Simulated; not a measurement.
# Zr₃O: an internal coordinate against the cell, part 3 of 4

A grid of calculations on Zr₃O (P6_322, No. 182; 8 atoms in the cell), to see where the energy is lowest and how it rises around there.

DFT PBE, scalar-relativistic, plane waves, PAW. Earlier steps stand in the parts before.

## 4. The zero of the map

The COD entry's cell or inner coordinates are ideal or old and differ from later refinements, so a difference from it is no clean test against experiment.

input.yaml reads:

```yaml
crystal:
  lattice:
    - [5.6517075996, 0.0, 0.0]
    - [-2.8258537998, 4.894522356, 0.0]
    - [0.0, 0.0, 5.2160461744]
  atoms:
    - { symbol: Zr, position: [0.3394476483, 0.0, 0.0] }
    - { symbol: Zr, position: [0.3394476483, 0.3394476483, 0.5] }
    - { symbol: Zr, position: [0.0, 0.3394476483, 0.0] }
    - { symbol: Zr, position: [0.6605523517, 0.0, 0.5] }
    - { symbol: Zr, position: [0.6605523517, 0.6605523517, 0.0] }
    - { symbol: Zr, position: [0.0, 0.6605523517, 0.5] }
    - { symbol: O, position: [0.3333333333, 0.6666666667, 0.25] }
    - { symbol: O, position: [0.6666666667, 0.3333333333, 0.75] }
basis:
  ecutwfc: 520.0
kpoints:
  mp_grid: { grid: [9, 9, 8] }
hamiltonian:
  xc: pbe
  pseudopotentials: { kind: paw, paw: { folder: soft_1 } }
scf:
  occupations: { method: gaussian, width: 0.15 }
output:
  forces: true
  stress: true
  eigenvalues: true
```

Command:

```console
$ dft run input.yaml --threads 4 --pin off --max-ram 8192MiB --backend cpu --events-out ev --progress --plain --runs-dir out
```

What it wrote (excerpt; [...] marks lines left out):

```text
Warning: RAYON_NUM_THREADS=4 ignored (pool sized by the plan → 4); use --threads N
[...]
Pseudopotentials: kind: paw
Pseudopotential: Zr, paw, valence charge 12, recommended cutoff 420 eV (normal), <dir>
Pseudopotential: O, paw, valence charge 6, recommended cutoff 420 eV (normal), <dir>
Functional definition: PBE
[...]
Crystal: 8 atoms, lattice volume = 144.288 Å³
[...]
  atom   5  Zr    -0.00720005    -0.01247085    -0.00000000
  atom   6  Zr     0.00720005    -0.01247085    -0.00000000
  atom   7  O     -0.00000000     0.00000000    -0.00000000
  atom   8  O     -0.00000000    -0.00000000     0.00000000
[...]
--- Stress (GPa, compression-positive) ---
       -0.008648      -0.000000       0.000000
       -0.000000      -0.008648      -0.000000
        0.000000       0.000000       0.075351
  P = ⅓ Tr σ = 0.0194 GPa (0.194 kbar)
--- Band table (eV; the first three rows and the last of 60) ---
[...]
```

It took 14 s on 4 threads of Arm Neoverse V1, shared host; peak memory 0.75 GiB.

## 5. Setting up the map

Atoms count from 1 in the order of the input.

The energy is mapped over a free internal coordinate and the cell.

First coordinate, shift of Zr1 along [1 0 0], its symmetry partners moved as symmetry demands (measured in the relaxed cell): 7 values from −0.15 Å. Second coordinate, c/a of the conventional cell at fixed volume: 7 values from 0.803 to 1.043.

Nothing else is relaxed (all other coordinates fixed). Energies count from the relaxed crystal. Points are written as (first, second).

Below, 8 of the grid's runs; all are launched alike.

## 6. Grid point (−0.05 Å, 1.043)

input.yaml reads:

```yaml
crystal:
  lattice:
    - [5.4260781335, 0.0, 0.0]
    - [-2.7130390668, 4.6991215066, 0.0]
    - [0.0, 0.0, 5.6588568855]
  atoms:
    - { symbol: Zr, position: [0.3306007646, 0.0, 0.0] }
    - { symbol: Zr, position: [0.3306007646, 0.3306007646, 0.5] }
    - { symbol: Zr, position: [0.0, 0.3306007646, 0.0] }
    - { symbol: Zr, position: [0.6693992354, 0.0, 0.5] }
    - { symbol: Zr, position: [0.6693992354, 0.6693992354, 0.0] }
    - { symbol: Zr, position: [0.0, 0.6693992354, 0.5] }
    - { symbol: O, position: [0.3333333333, 0.6666666667, 0.25] }
    - { symbol: O, position: [0.6666666667, 0.3333333333, 0.75] }
basis:
  ecutwfc: 520.0
kpoints:
  mp_grid: { grid: [9, 9, 8] }
hamiltonian:
  xc: pbe
  pseudopotentials: { kind: paw, paw: { folder: soft_1 } }
scf:
  occupations: { method: gaussian, width: 0.15 }
output:
  forces: true
  stress: true
  eigenvalues: true
```

Command:

```console
$ dft run input.yaml --threads 4 --pin off --max-ram 8192MiB --backend cpu --events-out ev --progress --plain --runs-dir out
```

What it wrote (excerpt; [...] marks lines left out):

```text
Warning: RAYON_NUM_THREADS=4 ignored (pool sized by the plan → 4); use --threads N
[...]
[... 4 set-up lines as earlier in the session ...]
[...]
Crystal: 8 atoms, lattice volume = 144.288 Å³
[...]
  atom   5  Zr    -0.34270166    -0.59357669     0.00000000
  atom   6  Zr     0.34270166    -0.59357669    -0.00000000
  atom   7  O     -0.00000000    -0.00000000    -0.00000000
  atom   8  O      0.00000000     0.00000000    -0.00000000
[...]
--- Stress (GPa, compression-positive) ---
        3.730731       0.000000      -0.000000
        0.000000       3.730731      -0.000000
        0.000000       0.000000      -8.831974
  P = ⅓ Tr σ = -0.4568 GPa (-4.568 kbar)
--- Band table (eV; the first three rows and the last of 60) ---
[...]
```

Wall time 15 s (4 threads of Arm Neoverse V1, shared host); peak memory 0.76 GiB.

On the map this point reads 75 meV/atom.

## 7. Point (0.10 Å, 0.963)

input.yaml reads:

```yaml
crystal:
  lattice:
    - [5.5723690329, 0.0, 0.0]
    - [-2.7861845164, 4.8258131417, 0.0]
    - [0.0, 0.0, 5.3656341417]
  atoms:
    - { symbol: Zr, position: [0.3571414158, 0.0, 0.0] }
    - { symbol: Zr, position: [0.3571414158, 0.3571414158, 0.5] }
    - { symbol: Zr, position: [0.0, 0.3571414158, 0.0] }
    - { symbol: Zr, position: [0.6428585842, 0.0, 0.5] }
    - { symbol: Zr, position: [0.6428585842, 0.6428585842, 0.0] }
    - { symbol: Zr, position: [0.0, 0.6428585842, 0.5] }
    - { symbol: O, position: [0.3333333333, 0.6666666667, 0.25] }
    - { symbol: O, position: [0.6666666667, 0.3333333333, 0.75] }
basis:
  ecutwfc: 520.0
kpoints:
  mp_grid: { grid: [9, 9, 8] }
hamiltonian:
  xc: pbe
  pseudopotentials: { kind: paw, paw: { folder: soft_1 } }
scf:
  occupations: { method: gaussian, width: 0.15 }
output:
  forces: true
  stress: true
  eigenvalues: true
  write_density: true
  write_potential: true
  elf: true
  volumetric_format: npy
```

Command:

```console
$ dft run input.yaml --threads 4 --pin off --max-ram 8192MiB --backend cpu --events-out ev --progress --plain --runs-dir out
```

What it wrote:

```text
[... 34 lines left out ...]
SCF 1 converged in 9 iterations: F = -26243.808395 eV  dr2 = 3.57e-9
SCF converged after 9 iterations
Free energy (F): -26243.808395 eV
Harris-Foulkes:  -26243.808395 eV  (|F-HF|=2.98e-10)
Internal energy: -26243.710091 eV  (E = F + TS)
E sigma→0 (E₀):  -26243.759243 eV
Entropy (-TS):   -0.098304 eV (-12.288 meV/atom)
Fermi energy:    14.654918 eV
--- Per-component energies (eV) ---
  E_band       = -519.418708
  E_kinetic    = 2243.072738
  E_local      = -4416.690445  (includes V_loc(G=0)·N_el)
  E_nonlocal   = 552.406648
  E_hartree    = 1519.633840
  E_xc         = -1075.260195
  E_vxc        = -1285.036646  (∫ρ·V_xc dr)
  E_paw        = -18108.894286  (= ΣΔE_a)
  E_vpaw       = -652.440485  (= ΣTr[D̂ρ^β])
  E_aug_tail   = 0.000352  (compensation charges beyond the density's cutoff)
  E_ewald      = -6957.978744
  E_smearing   = -0.098304  (= −TS)
  E_closure    = -0.000000  (closes the sum)
  Σ components = -26243.808395   (vs F -26243.808395, Δ=0.00e0)
--- Forces (eV/Å), atoms counted from 1 ---
  atom   1  Zr    -1.10909470     0.00000000     0.00000000
  atom   2  Zr    -0.55454735    -0.96050419     0.00000000
  atom   3  Zr     0.55454735    -0.96050419     0.00000000
  atom   4  Zr     1.10909470    -0.00000000     0.00000000
  atom   5  Zr     0.55454735     0.96050419    -0.00000000
  atom   6  Zr    -0.55454735     0.96050419     0.00000000
  atom   7  O     -0.00000000     0.00000000     0.00000000
  atom   8  O      0.00000000    -0.00000000    -0.00000000
  max |Σ_I F_I| component: 4.44e-16 eV/Å
--- Stress (GPa, compression-positive) ---
        4.940554      -0.000000      -0.000000
       -0.000000       4.940554      -0.000000
        0.000000       0.000000      -0.355507
  P = ⅓ Tr σ = 3.1752 GPa (31.752 kbar)
--- Band table (eV; the first three rows and the last of 60) ---
  k-point 0: bands = ["-34.2987", "-34.1668", "-34.1294", "-34.1294", "-34.0904", "-34.0904", "-13.5247", "-12.6380", "-12.5971", "-12.5081", "-12.5081", "-12.4536", "-12.4536", "-12.4344", "-12.2972", "-12.2972", "-12.1057", "-12.0933", "-12.0933", "-11.8729", "-11.8729", "-11.8606", "-11.8139", "-11.8139", "-6.3471", "-5.1385", "6.9783", "7.6648", "7.6648", "7.7524", "7.7524", "8.1774", "9.9619", "12.9668", "13.0724", "13.4413", "13.4413", "13.4651", "13.7045", "13.7045", "14.7075", "14.8088", "15.3496", "15.3496", "15.4181", "15.4181", "15.7595", "15.7595", "16.8494", "16.8494", "16.8616"]
  k-point 1: bands = ["-34.2938", "-34.1719", "-34.1286", "-34.1272", "-34.0926", "-34.0912", "-13.4913", "-12.6421", "-12.6172", "-12.6039", "-12.5239", "-12.4248", "-12.4215", "-12.4141", "-12.3629", "-12.1999", "-12.1196", "-12.1141", "-12.0447", "-11.8970", "-11.8727", "-11.8658", "-11.8213", "-11.8109", "-6.2939", "-5.1793", "7.0126", "7.3469", "7.4471", "7.9921", "8.0486", "8.1056", "10.1094", "12.8837", "13.1286", "13.3258", "13.5183", "13.5565", "13.6042", "13.9319", "14.6576", "14.7393", "15.0310", "15.2072", "15.3186", "15.3510", "15.7614", "16.1952", "16.7422", "16.9173", "17.0230"]
  k-point 2: bands = ["-34.2797", "-34.1864", "-34.1250", "-34.1224", "-34.0974", "-34.0948", "-13.3956", "-12.7522", "-12.6753", "-12.6047", "-12.5571", "-12.4626", "-12.4450", "-12.3772", "-12.2826", "-12.1373", "-12.1175", "-12.1049", "-11.9998", "-11.9926", "-11.8678", "-11.8526", "-11.8325", "-11.8120", "-6.1468", "-5.2970", "7.0908", "7.1131", "7.1777", "7.9280", "8.2708", "8.2940", "10.5098", "12.6882", "13.2643", "13.2770", "13.3772", "13.6491", "13.8009", "14.1888", "14.5799", "14.5814", "14.7189", "14.9515", "15.0462", "15.1905", "15.8112", "16.4992", "16.7502", "16.7543", "17.3753"]
  k-point 59: bands = ["-34.1676", "-34.1676", "-34.1625", "-34.1625", "-34.1240", "-34.1240", "-13.1276", "-13.1276", "-12.5899", "-12.5899", "-12.5278", "-12.5278", "-12.3209", "-12.3209", "-12.1403", "-12.1403", "-12.0721", "-12.0721", "-11.9785", "-11.9785", "-11.9500", "-11.9500", "-11.9393", "-11.9393", "-5.7173", "-5.7173", "7.3988", "7.3988", "7.6250", "7.6250", "7.8622", "7.8622", "12.0951", "12.0951", "12.7457", "12.7457", "13.3715", "13.3715", "13.7621", "13.7621", "13.8547", "13.8547", "14.7225", "14.7225", "15.9773", "15.9773", "16.6054", "16.6054", "17.1655", "17.1655", "17.6947"]
```

It took 20 s on 4 threads of Arm Neoverse V1, shared host; peak memory 0.77 GiB.

Density in a lattice plane of the grid's cell (edges 5.57 and 5.37 Å, at 0.333 of the third edge), which holds Zr and O.

Ten even steps from ' ' (0.13 e/Å³) to '@' (7.89 e/Å³):
```
++==--..                                ..::==++
==--::                                    ..::--
....                        ..::::::..        ..
                          ..--++##++--..        
                          ..==%%@@%%==..        
                          ..--**##**--..        
              ........      ..::--::..          
            ::--==--::..                        
          ..--==++++==::                        
          ..==++==++==--..                      
          ..--==++++==::                        
            ::--==--::..                        
              ........                          
                                                
                                                
                                                
....                                        ....
==--::                                    ..::--
++==--..                                ..::==++
==++==::                                ..--==++
```
Columns run along the first of these edges and rows up along the second, over one cell in 24 and 20 even steps from the bottom left corner. Atoms in the plane (fractional): Zr at (0.36, 0.50), Zr at (1.00, 0.00), O at (0.67, 0.75).

ELF in the same plane.

Ten even steps from ' ' (0.09) to '@' (0.80):
```
++##@@##--::++##%%**--..    ..------..  ==%%@@**
@@@@%%==::::++%%%%**--....--++##%%##++....**@@@@
%%##==....--**####++::..--##@@@@@@@@@@++....++%%
--::....::--++++++--::::++@@@@%%##%%@@%%--  ..::
::::::::::::::::::..  ..**@@@@**--**@@@@++..  ..
++++++--::....::::::    --%%@@%%##%%@@@@++::::--
####**--....==**%%##++..  ++%%@@@@@@@@**--..::++
%%%%++::::++%%@@@@@@@@**....==##%%##++--....--**
%%##==::--##@@%%****@@@@==  ..::----..    ..--**
%%##==::==%%@@**::--%%@@**..  ......    ..::==**
%%##==..--##@@%%****%%@@**....::::::....::--++##
%%##==....==%%@@@@@@@@##--..::--====------==**##
##**--..  ..==**%%##++--....--++****++==++++**##
++==::..      ..::::......--++######**++++++++++
::....      ....::::::--==++**######**++==--::::
--::      ..::==++++++++++++**######++--....::--
%%##==..  ..==**####**++====++****++--....::++%%
@@@@%%==....==##%%##**==------====--....--**@@@@
++##@@##--..==##%%##++--......::::::  ..++@@%%**
..++@@%%==::==##%%**==::      ......  ..**@@%%--
```
Columns run along the first of these edges and rows up along the second, over one cell in 24 and 20 even steps from the bottom left corner. Atoms in the plane (fractional): Zr at (0.36, 0.50), Zr at (1.00, 0.00), O at (0.67, 0.75).

Both are smooth fields of the valence electrons: close to the nuclei they are not physical.

Maxima of ELF outside the ion cores: 0.81 in the shell around O, 0.6 Å from O; 0.72 between the atoms, 1.8 Å from Zr.

That is 54 meV/atom from the zero.

## 8. The same system, input altered

input.yaml, as its differences from that of step 7:

```diff
@@ -17,3 +17,3 @@
 kpoints:
-  mp_grid: { grid: [9, 9, 8] }
+  mp_grid: { grid: [1, 1, 1] }
 hamiltonian:
@@ -23,9 +23,6 @@
   occupations: { method: gaussian, width: 0.15 }
+  max_iter: 50
 output:
   forces: true
+  eigenvalues: true
   stress: true
-  eigenvalues: true
-  write_density: true
-  write_potential: true
-  elf: true
-  volumetric_format: npy
```

Command:

```console
$ dft run input.yaml --threads 4 --pin off --max-ram 8192MiB --backend cpu --events-out ev --progress --plain --runs-dir out
```

What it wrote (excerpt; [...] marks lines left out):

```text
Warning: RAYON_NUM_THREADS=4 ignored (pool sized by the plan → 4); use --threads N
[...]
[... 4 set-up lines as earlier in the session ...]
[...]
Crystal: 8 atoms, lattice volume = 144.288 Å³
[...]
  atom   4  Zr     1.76135622    -0.00000000    -0.00000000
  atom   5  Zr     0.88067811     1.52537924     0.00000000
  atom   6  Zr    -0.88067811     1.52537924    -0.00000000
  atom   7  O     -0.00000000     0.00000000     0.00000000
  atom   8  O      0.00000000    -0.00000000     0.00000000
[...]
--- Stress (GPa, compression-positive) ---
       13.100480      -0.000000       0.000000
       -0.000000      13.100480      -0.000000
        0.000000       0.000000       1.945962
  P = ⅓ Tr σ = 9.3823 GPa (93.823 kbar)
--- Band table (eV) ---
[...]
```

Wall time 0.51 s (4 threads of Arm Neoverse V1, shared host); peak memory 0.34 GiB.

## 9. Checking the result

The run converged and reported no error. That alone doesn't make the input a sound one.

Look at the input: kpoints.mp_grid.grid is [1, 1, 1]. One k-point can't sample the Brillouin zone of so small a cell.

The way back: set kpoints.mp_grid.grid to [9, 9, 8].

| run | ending | energy change | pressure (GPa) | gap (eV) | force (eV/Å) | cycles | time |
| --- | --- | --- | --- | --- | --- | --- | --- |
| step 7 | converged | 0 | 3.2 | 0.00 | 1.11 | 9 | 20 s |
| altered | converged | +356.4 meV/atom | 9.4 | 0.47 | 1.76 | 8 | 0.51 s |

Changing the k-point mesh moves the energy by +356.4 meV/atom, and the pressure goes from 3.2 to 9.4 GPa, a gap of 0.47 eV opens on the mesh and the largest force goes from 1.11 to 1.76 eV/Å. The energy is not variational in the mesh, so the sign tells nothing. A gap read on a mesh depends on which points the mesh holds, and a coarse mesh shifts the density too.

## 10. Point (−0.15 Å, 1.003)

input.yaml reads:

```yaml
crystal:
  lattice:
    - [5.4972782768, 0.0, 0.0]
    - [-2.7486391384, 4.7607826393, 0.0]
    - [0.0, 0.0, 5.5132203838]
  atoms:
    - { symbol: Zr, position: [0.3129069971, 0.0, 0.0] }
    - { symbol: Zr, position: [0.3129069971, 0.3129069971, 0.5] }
    - { symbol: Zr, position: [0.0, 0.3129069971, 0.0] }
    - { symbol: Zr, position: [0.6870930029, 0.0, 0.5] }
    - { symbol: Zr, position: [0.6870930029, 0.6870930029, 0.0] }
    - { symbol: Zr, position: [0.0, 0.6870930029, 0.5] }
    - { symbol: O, position: [0.3333333333, 0.6666666667, 0.25] }
    - { symbol: O, position: [0.6666666667, 0.3333333333, 0.75] }
basis:
  ecutwfc: 520.0
kpoints:
  mp_grid: { grid: [9, 9, 8] }
hamiltonian:
  xc: pbe
  pseudopotentials: { kind: paw, paw: { folder: soft_1 } }
scf:
  occupations: { method: gaussian, width: 0.15 }
output:
  forces: true
  stress: true
  eigenvalues: true
```

Command:

```console
$ dft run input.yaml --threads 4 --pin off --max-ram 8192MiB --backend cpu --events-out ev --progress --plain --runs-dir out
```

What it wrote (excerpt; [...] marks lines left out):

```text
[...]
SCF converged after 9 iterations
Free energy (F): -26243.029694 eV
[...]
E sigma→0 (E₀):  -26243.003716 eV
Entropy (-TS):   -0.051957 eV (-6.495 meV/atom)
Fermi energy:    14.503913 eV
[...]
--- Forces (eV/Å), atoms counted from 1 ---
  atom   1  Zr     2.30767521    -0.00000000     0.00000000
  atom   2  Zr     1.15383761     1.99850536     0.00000000
  atom   3  Zr    -1.15383761     1.99850536    -0.00000000
[...]
  atom   5  Zr    -1.15383761    -1.99850536     0.00000000
  atom   6  Zr     1.15383761    -1.99850536    -0.00000000
  atom   7  O     -0.00000000     0.00000000    -0.00000000
  atom   8  O     -0.00000000    -0.00000000    -0.00000000
[...]
--- Stress (GPa, compression-positive) ---
        2.041464      -0.000000      -0.000000
       -0.000000       2.041464      -0.000000
       -0.000000      -0.000000      -6.531763
  P = ⅓ Tr σ = -0.8163 GPa (-8.163 kbar)
--- Band table (eV; the first three rows and the last of 60) ---
[...]
```

Run time: 16 s. Hardware: 4 threads of Arm Neoverse V1, shared host; peak memory 0.76 GiB.

On the map this point reads 152 meV/atom.

(Continued in part 4 of 4.)
